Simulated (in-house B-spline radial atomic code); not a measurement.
# Cm²⁵⁺: binding energies from hole states

Aim: the cost of two holes at once in Cm²⁵⁺, against the sum of the two single holes.

Method: Dirac-Hartree-Fock, average of configuration, Fermi nucleus, basis-set limit. Code: in-house B-spline radial atomic code version 1.

**1. The atom as given**

```
element       : curium (Z = 96)
charge        : +25
electrons     : 71
configuration : [Xe] 4f14 5d3
Hamiltonian   : Dirac-Coulomb
nucleus       : Fermi, rms radius 5.815 fm
```

Outer shells as boxes (Hund's rule):

[Xe] 4f14 5d3
```
[Xe] core
4f [↑↓][↑↓][↑↓][↑↓][↑↓][↑↓][↑↓]
5d [↑ ][↑ ][↑ ][  ][  ]
```

The boxes draw the filling by Hund's rule, which heavy ions in jj coupling don't follow; these runs average over all states of the configuration.

Settings, as recorded:

```ini
Z = 96
electrons = 71.0
configuration = [Xe] 4f14 5d3
hamiltonian = dirac
method = hf
spin_polarised = False
nucleus = fermi
rms_radius = 5.815319278795736
mass_number = 247
atomic_mass = 247.070352678
speed_of_light = 137.035999084
```

The reference is known from an earlier run: -31087.182506 hartree in all. Up to eight levels, counted from the top:

| orbital | occupation | energy (eV) | <r> (bohr) |
| --- | --- | --- | --- |
| 4d5/2 | 6 | -1505.05 | 0.3357 |
| 4f5/2 | 6 | -1124.71 | 0.3189 |
| 4f7/2 | 8 | -1109.70 | 0.3238 |
| 5s1/2 | 2 | -976.41 | 0.5914 |
| 5p1/2 | 2 | -894.48 | 0.6049 |
| 5p3/2 | 4 | -807.68 | 0.6634 |
| 5d3/2 | 1.2 | -690.59 | 0.6975 |
| 5d5/2 | 1.8 | -675.87 | 0.7145 |

Single holes known from earlier runs (ΔSCF): 1s 129747.7 eV, 3s 7022.47 eV, 3p1/2 6624.05 eV, 3d5/2 4669.70 eV, 4s 2330.61 eV, 4d3/2 1554.30 eV, 4f5/2 1117.74 eV, 5p3/2 806.90 eV.

**2. The 3d5/2 and 5p3/2 holes**

In configurations, a minus sign after the shell means j = l − 1/2 and a plus sign j = l + 1/2; the count of electrons follows.

Settings: those of step 1 with these lines changed.

```diff
@@ -1,4 +1,4 @@
 Z = 96
-electrons = 71.0
-configuration = [Xe] 4f14 5d3
+electrons = 69.0
+configuration = 1s2 2s2 2p6 3s2 3p6 3d-4 3d+5 4s2 4p6 4d10 4f14 5s2 5p-2 5p+3 5d3
 hamiltonian = dirac
```

The program writes no log. Results of the run, from its result record (rounded, main fields):

```text
{
  "status": "converged",
  "scf [iteration, energy, orbital gradient]": [
    [1, -30666.7459014, 6.92],
    [2, -30844.871799, 3.21],
    [3, -30880.40147, 0.951],
    [4, -30883.9717744, 0.266],
    [5, -30884.2637558, 0.12],
    [6, -30884.3259305, 0.00297],
    [7, -30884.3259601, 0.000333],
    [8, -30884.3259605, 2.31e-05],
    [9, -30884.3259605, 3.77e-07]
  ],
  "energy [hartree]": {"total": -30884.3259605, "kinetic": 38782.1431632, "nuclear": -78650.3595649, "coulomb": 9448.20889455, "exact_exchange": -464.318453262},
  "breit [hartree]": {"gaunt": 48.66881, "retardation": -5.081599, "frequency_dependence": -1.232897},
  "qed [hartree]": {"self_energy": 40.88233, "uehling": -10.90831, "wichmann_kroll": 0.6084987},
  "recoil [hartree]": 0.03876532,
  "total_with_corrections [hartree]": -30811.3503656,
  "orbitals [hartree, bohr; first row names the columns]": [
    ["name", "occ", "eps", "<r>"],
    ["1s1/2", 2.0, -4779.4912, 0.012807],
    ["2s1/2", 2.0, -939.84053, 0.052856],
    ["2p1/2", 2.0, -907.94874, 0.04259],
    ["2p3/2", 4.0, -733.29277, 0.053312],
    ["3s1/2", 2.0, -265.05925, 0.13736],
    ["3p1/2", 2.0, -250.76171, 0.12874],
    ["3p3/2", 4.0, -209.09546, 0.14779],
    ["3d3/2", 4.0, -187.10978, 0.1271],
    ["3d5/2", 5.0, -178.87069, 0.13331],
    ["4s1/2", 2.0, -90.243116, 0.29525],
    ["4p1/2", 2.0, -83.577033, 0.29247],
    ["4p3/2", 4.0, -72.129036, 0.3276],
    ["4d3/2", 4.0, -61.567857, 0.32094],
    ["4d5/2", 6.0, -59.40127, 0.3307],
    ["4f5/2", 6.0, -45.559166, 0.31183],
    ["4f7/2", 8.0, -44.901364, 0.31712],
    ["5s1/2", 2.0, -38.851587, 0.58081],
    ["5p1/2", 2.0, -35.886995, 0.59283],
    ["5p3/2", 3.0, -32.548472, 0.64853],
    ["5d3/2", 1.2, -28.176831, 0.67755],
    ["5d5/2", 1.8, -27.528362, 0.69433]
  ],
  "sum_r [bohr^k]": {"-1": 819.4812, "1": 19.24552, "2": 8.6377},
  "energy_minus_base [hartree]": 202.856546,
  "energy_minus_base_with_corrections [hartree]": 202.572608
}
```

It took 1.6 s on 1 thread, shared host.

energy_minus_base is the energy less that of the reference run.

**3. The 3d5/2 and 4f5/2 holes**

Settings: those of step 2 with these lines changed.

```diff
@@ -2,3 +2,3 @@
 electrons = 69.0
-configuration = 1s2 2s2 2p6 3s2 3p6 3d-4 3d+5 4s2 4p6 4d10 4f14 5s2 5p-2 5p+3 5d3
+configuration = 1s2 2s2 2p6 3s2 3p6 3d-4 3d+5 4s2 4p6 4d10 4f-5 4f+8 5s2 5p6 5d3
 hamiltonian = dirac
```

From the record:

```text
{
  "status": "converged",
  "scf [iteration, energy, orbital gradient]": [
    [1, -30655.5973214, 6.19],
    [2, -30835.4723997, 3.09],
    [3, -30868.0214762, 0.94],
    [4, -30871.4365855, 0.267],
    [5, -30871.7396534, 0.118],
    [6, -30871.7976458, 0.00289],
    [7, -30871.79767, 0.000386],
    [8, -30871.7976705, 2.18e-05],
    [9, -30871.7976705, 3.18e-07]
  ],
  "energy [hartree]": {"total": -30871.7976705, "kinetic": 38773.3826162, "nuclear": -78573.9275928, "coulomb": 9390.73489081, "exact_exchange": -461.987584649},
  "breit [hartree]": {"gaunt": 48.69487, "retardation": -5.089258, "frequency_dependence": -1.238514},
  "qed [hartree]": {"self_energy": 40.89668, "uehling": -10.90932, "wichmann_kroll": 0.6085621},
  "recoil [hartree]": 0.03880427,
  "total_with_corrections [hartree]": -30798.7958553,
  "orbitals [hartree, bohr; first row names the columns]": [
    ["name", "occ", "eps", "<r>"],
    ["1s1/2", 2.0, -4780.3291, 0.012807],
    ["2s1/2", 2.0, -940.829, 0.05286],
    ["2p1/2", 2.0, -908.89657, 0.042593],
    ["2p3/2", 4.0, -734.29129, 0.053317],
    ["3s1/2", 2.0, -266.16725, 0.13734],
    ["3p1/2", 2.0, -251.8282, 0.12871],
    ["3p3/2", 4.0, -210.21315, 0.14775],
    ["3d3/2", 4.0, -188.13745, 0.12704],
    ["3d5/2", 5.0, -179.99351, 0.13329],
    ["4s1/2", 2.0, -91.081781, 0.29448],
    ["4p1/2", 2.0, -84.351848, 0.29167],
    ["4p3/2", 4.0, -72.907289, 0.32602],
    ["4d3/2", 4.0, -62.212201, 0.31962],
    ["4d5/2", 6.0, -60.163824, 0.3291],
    ["4f5/2", 5.0, -46.351554, 0.30945],
    ["4f7/2", 8.0, -45.73671, 0.31456],
    ["5s1/2", 2.0, -39.285014, 0.5779],
    ["5p1/2", 2.0, -36.217736, 0.58938],
    ["5p3/2", 4.0, -32.811757, 0.6449],
    ["5d3/2", 1.2, -28.417226, 0.67259],
    ["5d5/2", 1.8, -27.823414, 0.68857]
  ],
  "sum_r [bohr^k]": {"-1": 818.6851, "1": 19.48143, "2": 8.888097},
  "energy_minus_base [hartree]": 215.384836,
  "energy_minus_base_with_corrections [hartree]": 215.127118
}
```

It took 1.7 s on 1 thread, shared host.

Radial density 4πr²n(r) and radial functions P(r) = rR(r):

| r (bohr) | 4πr²n | 3d5/2 | 4f7/2 | 5d5/2 |
| --- | --- | --- | --- | --- |
| 0.00125 | 38.02 | 0.0001 | 0.0000 | 0.0000 |
| 0.00186 | 59.88 | 0.0004 | 0.0000 | 0.0001 |
| 0.00277 | 88.96 | 0.0013 | 0.0000 | 0.0004 |
| 0.00413 | 121.4 | 0.0039 | 0.0000 | 0.0013 |
| 0.00614 | 146.6 | 0.0118 | 0.0001 | 0.0038 |
| 0.00915 | 151.8 | 0.0344 | 0.0003 | 0.0111 |
| 0.0136 | 138.0 | 0.0955 | 0.0014 | 0.0307 |
| 0.0203 | 137.5 | 0.2511 | 0.0058 | 0.0801 |
| 0.0302 | 172.7 | 0.5968 | 0.0223 | 0.1873 |
| 0.0450 | 182.7 | 1.2441 | 0.0788 | 0.3760 |
| 0.0670 | 148.3 | 2.1361 | 0.2429 | 0.5853 |
| 0.0997 | 173.0 | 2.7912 | 0.6225 | 0.5608 |
| 0.148 | 143.2 | 2.4915 | 1.2441 | -0.0054 |
| 0.221 | 119.4 | 1.2968 | 1.8145 | -0.7878 |
| 0.329 | 113.5 | 0.3330 | 1.7368 | -0.5331 |
| 0.490 | 44.91 | 0.0378 | 0.9692 | 0.8754 |
| 0.730 | 21.51 | 0.0028 | 0.2591 | 1.4190 |
| 1.09 | 1.955 | 0.0002 | 0.0236 | 0.5728 |
| 1.62 | 0.01194 | 0.0000 | 0.0005 | 0.0556 |
| 2.41 | 1.551e-06 | 0.0000 | 0.0000 | 0.0007 |

On the record's full grid the radial density has clear maxima near r = 0.0075, 0.037, 0.12, 0.27 bohr.

X-ray form factor of the spherical density:

| sinθ/λ (1/Å) | f (electrons) |
| --- | --- |
| 0 | 69.000 |
| 0.1 | 68.351 |
| 0.2 | 66.475 |
| 0.3 | 63.568 |
| 0.4 | 59.914 |
| 0.6 | 51.602 |
| 0.8 | 43.604 |
| 1 | 36.911 |
| 1.4 | 27.289 |
| 1.8 | 20.880 |
| 2.5 | 14.768 |
| 4 | 9.508 |
| 6 | 5.514 |

**4. The 3s and 3p1/2 holes**

Settings: those of step 3 with these lines changed.

```diff
@@ -2,3 +2,3 @@
 electrons = 69.0
-configuration = 1s2 2s2 2p6 3s2 3p6 3d-4 3d+5 4s2 4p6 4d10 4f-5 4f+8 5s2 5p6 5d3
+configuration = 1s2 2s2 2p6 3s1 3p-1 3p+4 3d10 4s2 4p6 4d10 4f14 5s2 5p6 5d3
 hamiltonian = dirac
```

From the record:

```text
{
  "status": "converged",
  "scf [iteration, energy, orbital gradient]": [
    [1, -30339.2743092, 6.31],
    [2, -30538.0984741, 3.37],
    [3, -30577.0911796, 0.901],
    [4, -30581.1078306, 0.265],
    [5, -30581.4484236, 0.137],
    [6, -30581.5178176, 0.00288],
    [7, -30581.5178589, 0.000484],
    [8, -30581.5178595, 2.59e-05],
    [9, -30581.5178595, 4.78e-07]
  ],
  "energy [hartree]": {"total": -30581.5178595, "kinetic": 38198.5281048, "nuclear": -77626.7281108, "coulomb": 9297.2012568, "exact_exchange": -450.519110274},
  "breit [hartree]": {"gaunt": 47.46458, "retardation": -4.979211, "frequency_dependence": -1.27328},
  "qed [hartree]": {"self_energy": 40.19288, "uehling": -10.71247, "wichmann_kroll": 0.5977801},
  "recoil [hartree]": 0.03830489,
  "total_with_corrections [hartree]": -30510.1892738,
  "orbitals [hartree, bohr; first row names the columns]": [
    ["name", "occ", "eps", "<r>"],
    ["1s1/2", 2.0, -4787.1158, 0.012804],
    ["2s1/2", 2.0, -944.32131, 0.052843],
    ["2p1/2", 2.0, -912.68055, 0.042581],
    ["2p3/2", 4.0, -738.14995, 0.053256],
    ["3s1/2", 1.0, -267.87809, 0.13741],
    ["3p1/2", 1.0, -253.64297, 0.12879],
    ["3p3/2", 4.0, -211.58251, 0.14729],
    ["3d3/2", 4.0, -189.59242, 0.12656],
    ["3d5/2", 6.0, -181.80233, 0.13206],
    ["4s1/2", 2.0, -91.442145, 0.29328],
    ["4p1/2", 2.0, -84.778935, 0.29028],
    ["4p3/2", 4.0, -73.279062, 0.32461],
    ["4d3/2", 4.0, -62.725829, 0.31769],
    ["4d5/2", 6.0, -60.578702, 0.32765],
    ["4f5/2", 6.0, -46.724285, 0.30694],
    ["4f7/2", 8.0, -46.156236, 0.31135],
    ["5s1/2", 2.0, -39.365478, 0.57667],
    ["5p1/2", 2.0, -36.304979, 0.5879],
    ["5p3/2", 4.0, -32.903607, 0.64313],
    ["5d3/2", 1.2, -28.51633, 0.67021],
    ["5d5/2", 1.8, -27.923005, 0.68605]
  ],
  "sum_r [bohr^k]": {"-1": 808.8146, "1": 19.55889, "2": 8.896587},
  "energy_minus_base [hartree]": 505.664647,
  "energy_minus_base_with_corrections [hartree]": 503.733699
}
```

Wall time 1.7 s (1 thread, shared host).

**5. The 4s and 4d3/2 holes**

Settings: those of step 4 with these lines changed.

```diff
@@ -2,3 +2,3 @@
 electrons = 69.0
-configuration = 1s2 2s2 2p6 3s1 3p-1 3p+4 3d10 4s2 4p6 4d10 4f14 5s2 5p6 5d3
+configuration = 1s2 2s2 2p6 3s2 3p6 3d10 4s1 4p6 4d-3 4d+6 4f14 5s2 5p6 5d3
 hamiltonian = dirac
```

From the record:

```text
{
  "status": "converged",
  "scf [iteration, energy, orbital gradient]": [
    [1, -30732.7881634, 6.04],
    [2, -30907.2910975, 3.26],
    [3, -30938.5639855, 1.03],
    [4, -30941.8299006, 0.323],
    [5, -30942.1221741, 0.109],
    [6, -30942.1772733, 0.00394],
    [7, -30942.1773003, 0.000346],
    [8, -30942.1773006, 2.74e-05],
    [9, -30942.1773006, 4.07e-07]
  ],
  "energy [hartree]": {"total": -30942.1773006, "kinetic": 38790.0118458, "nuclear": -78733.6412355, "coulomb": 9465.89919311, "exact_exchange": -464.447104042},
  "breit [hartree]": {"gaunt": 48.7852, "retardation": -5.108777, "frequency_dependence": -1.244532},
  "qed [hartree]": {"self_energy": 40.71868, "uehling": -10.85842, "wichmann_kroll": 0.6058887},
  "recoil [hartree]": 0.0384307,
  "total_with_corrections [hartree]": -30869.2408257,
  "orbitals [hartree, bohr; first row names the columns]": [
    ["name", "occ", "eps", "<r>"],
    ["1s1/2", 2.0, -4777.9659, 0.012807],
    ["2s1/2", 2.0, -938.0931, 0.052872],
    ["2p1/2", 2.0, -906.13613, 0.04259],
    ["2p3/2", 4.0, -731.73, 0.053336],
    ["3s1/2", 2.0, -264.33706, 0.13775],
    ["3p1/2", 2.0, -249.87483, 0.12906],
    ["3p3/2", 4.0, -208.72477, 0.14813],
    ["3d3/2", 4.0, -186.0642, 0.12774],
    ["3d5/2", 6.0, -178.04566, 0.13316],
    ["4s1/2", 1.0, -90.643739, 0.29661],
    ["4p1/2", 2.0, -83.430722, 0.29311],
    ["4p3/2", 4.0, -72.285535, 0.32782],
    ["4d3/2", 3.0, -61.819758, 0.32125],
    ["4d5/2", 6.0, -59.744166, 0.33169],
    ["4f5/2", 6.0, -45.805897, 0.31271],
    ["4f7/2", 8.0, -45.370446, 0.31743],
    ["5s1/2", 2.0, -39.134613, 0.57901],
    ["5p1/2", 2.0, -36.095398, 0.59128],
    ["5p3/2", 4.0, -32.709999, 0.64668],
    ["5d3/2", 1.2, -28.299515, 0.67578],
    ["5d5/2", 1.8, -27.739643, 0.69067]
  ],
  "sum_r [bohr^k]": {"-1": 820.3477, "1": 19.41112, "2": 8.890168},
  "energy_minus_base [hartree]": 145.005206,
  "energy_minus_base_with_corrections [hartree]": 144.682148
}
```

Wall time 1.6 s (1 thread, shared host).

**6. The 1s and 1s holes**

Settings: those of step 5 with these lines changed.

```diff
@@ -2,3 +2,3 @@
 electrons = 69.0
-configuration = 1s2 2s2 2p6 3s2 3p6 3d10 4s1 4p6 4d-3 4d+6 4f14 5s2 5p6 5d3
+configuration = 2s2 2p6 3s2 3p6 3d10 4s2 4p6 4d10 4f14 5s2 5p6 5d3
 hamiltonian = dirac
```

From the record:

```text
{
  "status": "converged",
  "scf [iteration, energy, orbital gradient]": [
    [1, -21224.0559778, 6.33],
    [2, -21433.2430577, 3.04],
    [3, -21477.4897588, 0.926],
    [4, -21481.9511022, 0.268],
    [5, -21482.3129076, 0.115],
    [6, -21482.3908468, 0.00274],
    [7, -21482.3908847, 0.000435],
    [8, -21482.3908854, 2.68e-05],
    [9, -21482.3908854, 4.83e-07]
  ],
  "energy [hartree]": {"total": -21482.3908854, "kinetic": 25581.366734, "nuclear": -55541.4162757, "coulomb": 8872.38019081, "exact_exchange": -394.721534433},
  "breit [hartree]": {"gaunt": 16.93655, "retardation": -1.728935, "frequency_dependence": -0.08637106},
  "qed [hartree]": {"self_energy": 10.71961, "uehling": -2.390207, "wichmann_kroll": 0.1330994},
  "recoil [hartree]": 0.03208746,
  "total_with_corrections [hartree]": -21458.7750477,
  "orbitals [hartree, bohr; first row names the columns]": [
    ["name", "occ", "eps", "<r>"],
    ["2s1/2", 2.0, -970.62563, 0.051995],
    ["2p1/2", 2.0, -950.35299, 0.041441],
    ["2p3/2", 4.0, -762.33936, 0.052238],
    ["3s1/2", 2.0, -273.47905, 0.13499],
    ["3p1/2", 2.0, -261.22124, 0.1256],
    ["3p3/2", 4.0, -216.72616, 0.14477],
    ["3d3/2", 4.0, -193.85544, 0.12429],
    ["3d5/2", 6.0, -184.95036, 0.12998],
    ["4s1/2", 2.0, -92.736844, 0.29018],
    ["4p1/2", 2.0, -86.518879, 0.28581],
    ["4p3/2", 4.0, -74.286683, 0.32077],
    ["4d3/2", 4.0, -63.34038, 0.3144],
    ["4d5/2", 6.0, -61.043709, 0.32483],
    ["4f5/2", 6.0, -46.505422, 0.30664],
    ["4f7/2", 8.0, -45.876339, 0.31156],
    ["5s1/2", 2.0, -39.724211, 0.57165],
    ["5p1/2", 2.0, -36.776833, 0.58058],
    ["5p3/2", 4.0, -33.190141, 0.63749],
    ["5d3/2", 1.2, -28.677749, 0.6657],
    ["5d5/2", 1.8, -28.048499, 0.68229]
  ],
  "sum_r [bohr^k]": {"-1": 578.6023, "1": 19.62847, "2": 8.798595},
  "energy_minus_base [hartree]": 9604.79162,
  "energy_minus_base_with_corrections [hartree]": 9555.14793
}
```

Wall time 1.5 s (1 thread, shared host).

**7. Binding energies**

| two holes | ΔSCF (eV) | less the two single holes (eV) |
| --- | --- | --- |
| 3d5/2 and 5p3/2 | 5520.01 | 43.41 |
| 3d5/2 and 4f5/2 | 5860.92 | 73.48 |
| 3s and 3p1/2 | 13759.8 | 113.31 |
| 4s and 4d3/2 | 3945.79 | 60.89 |
| 1s and 1s | 261359.7 | 1864.27 |

**Reading.** Two holes cost more than the sum of each, because the second electron leaves a more charged ion. The excess runs from 43.4 eV (3d5/2 and 5p3/2) to 1864.3 eV (1s and 1s); it tends to be largest where both holes are compact. Two partly filled shells share a symmetry and can mix in the average, which may lower the energy, in these hole states: 3d5/2 and 5p3/2; 3d5/2 and 4f5/2; 4s and 4d3/2; 3d5/2; 4d3/2. Values are for the free ion, measured from the vacuum level.
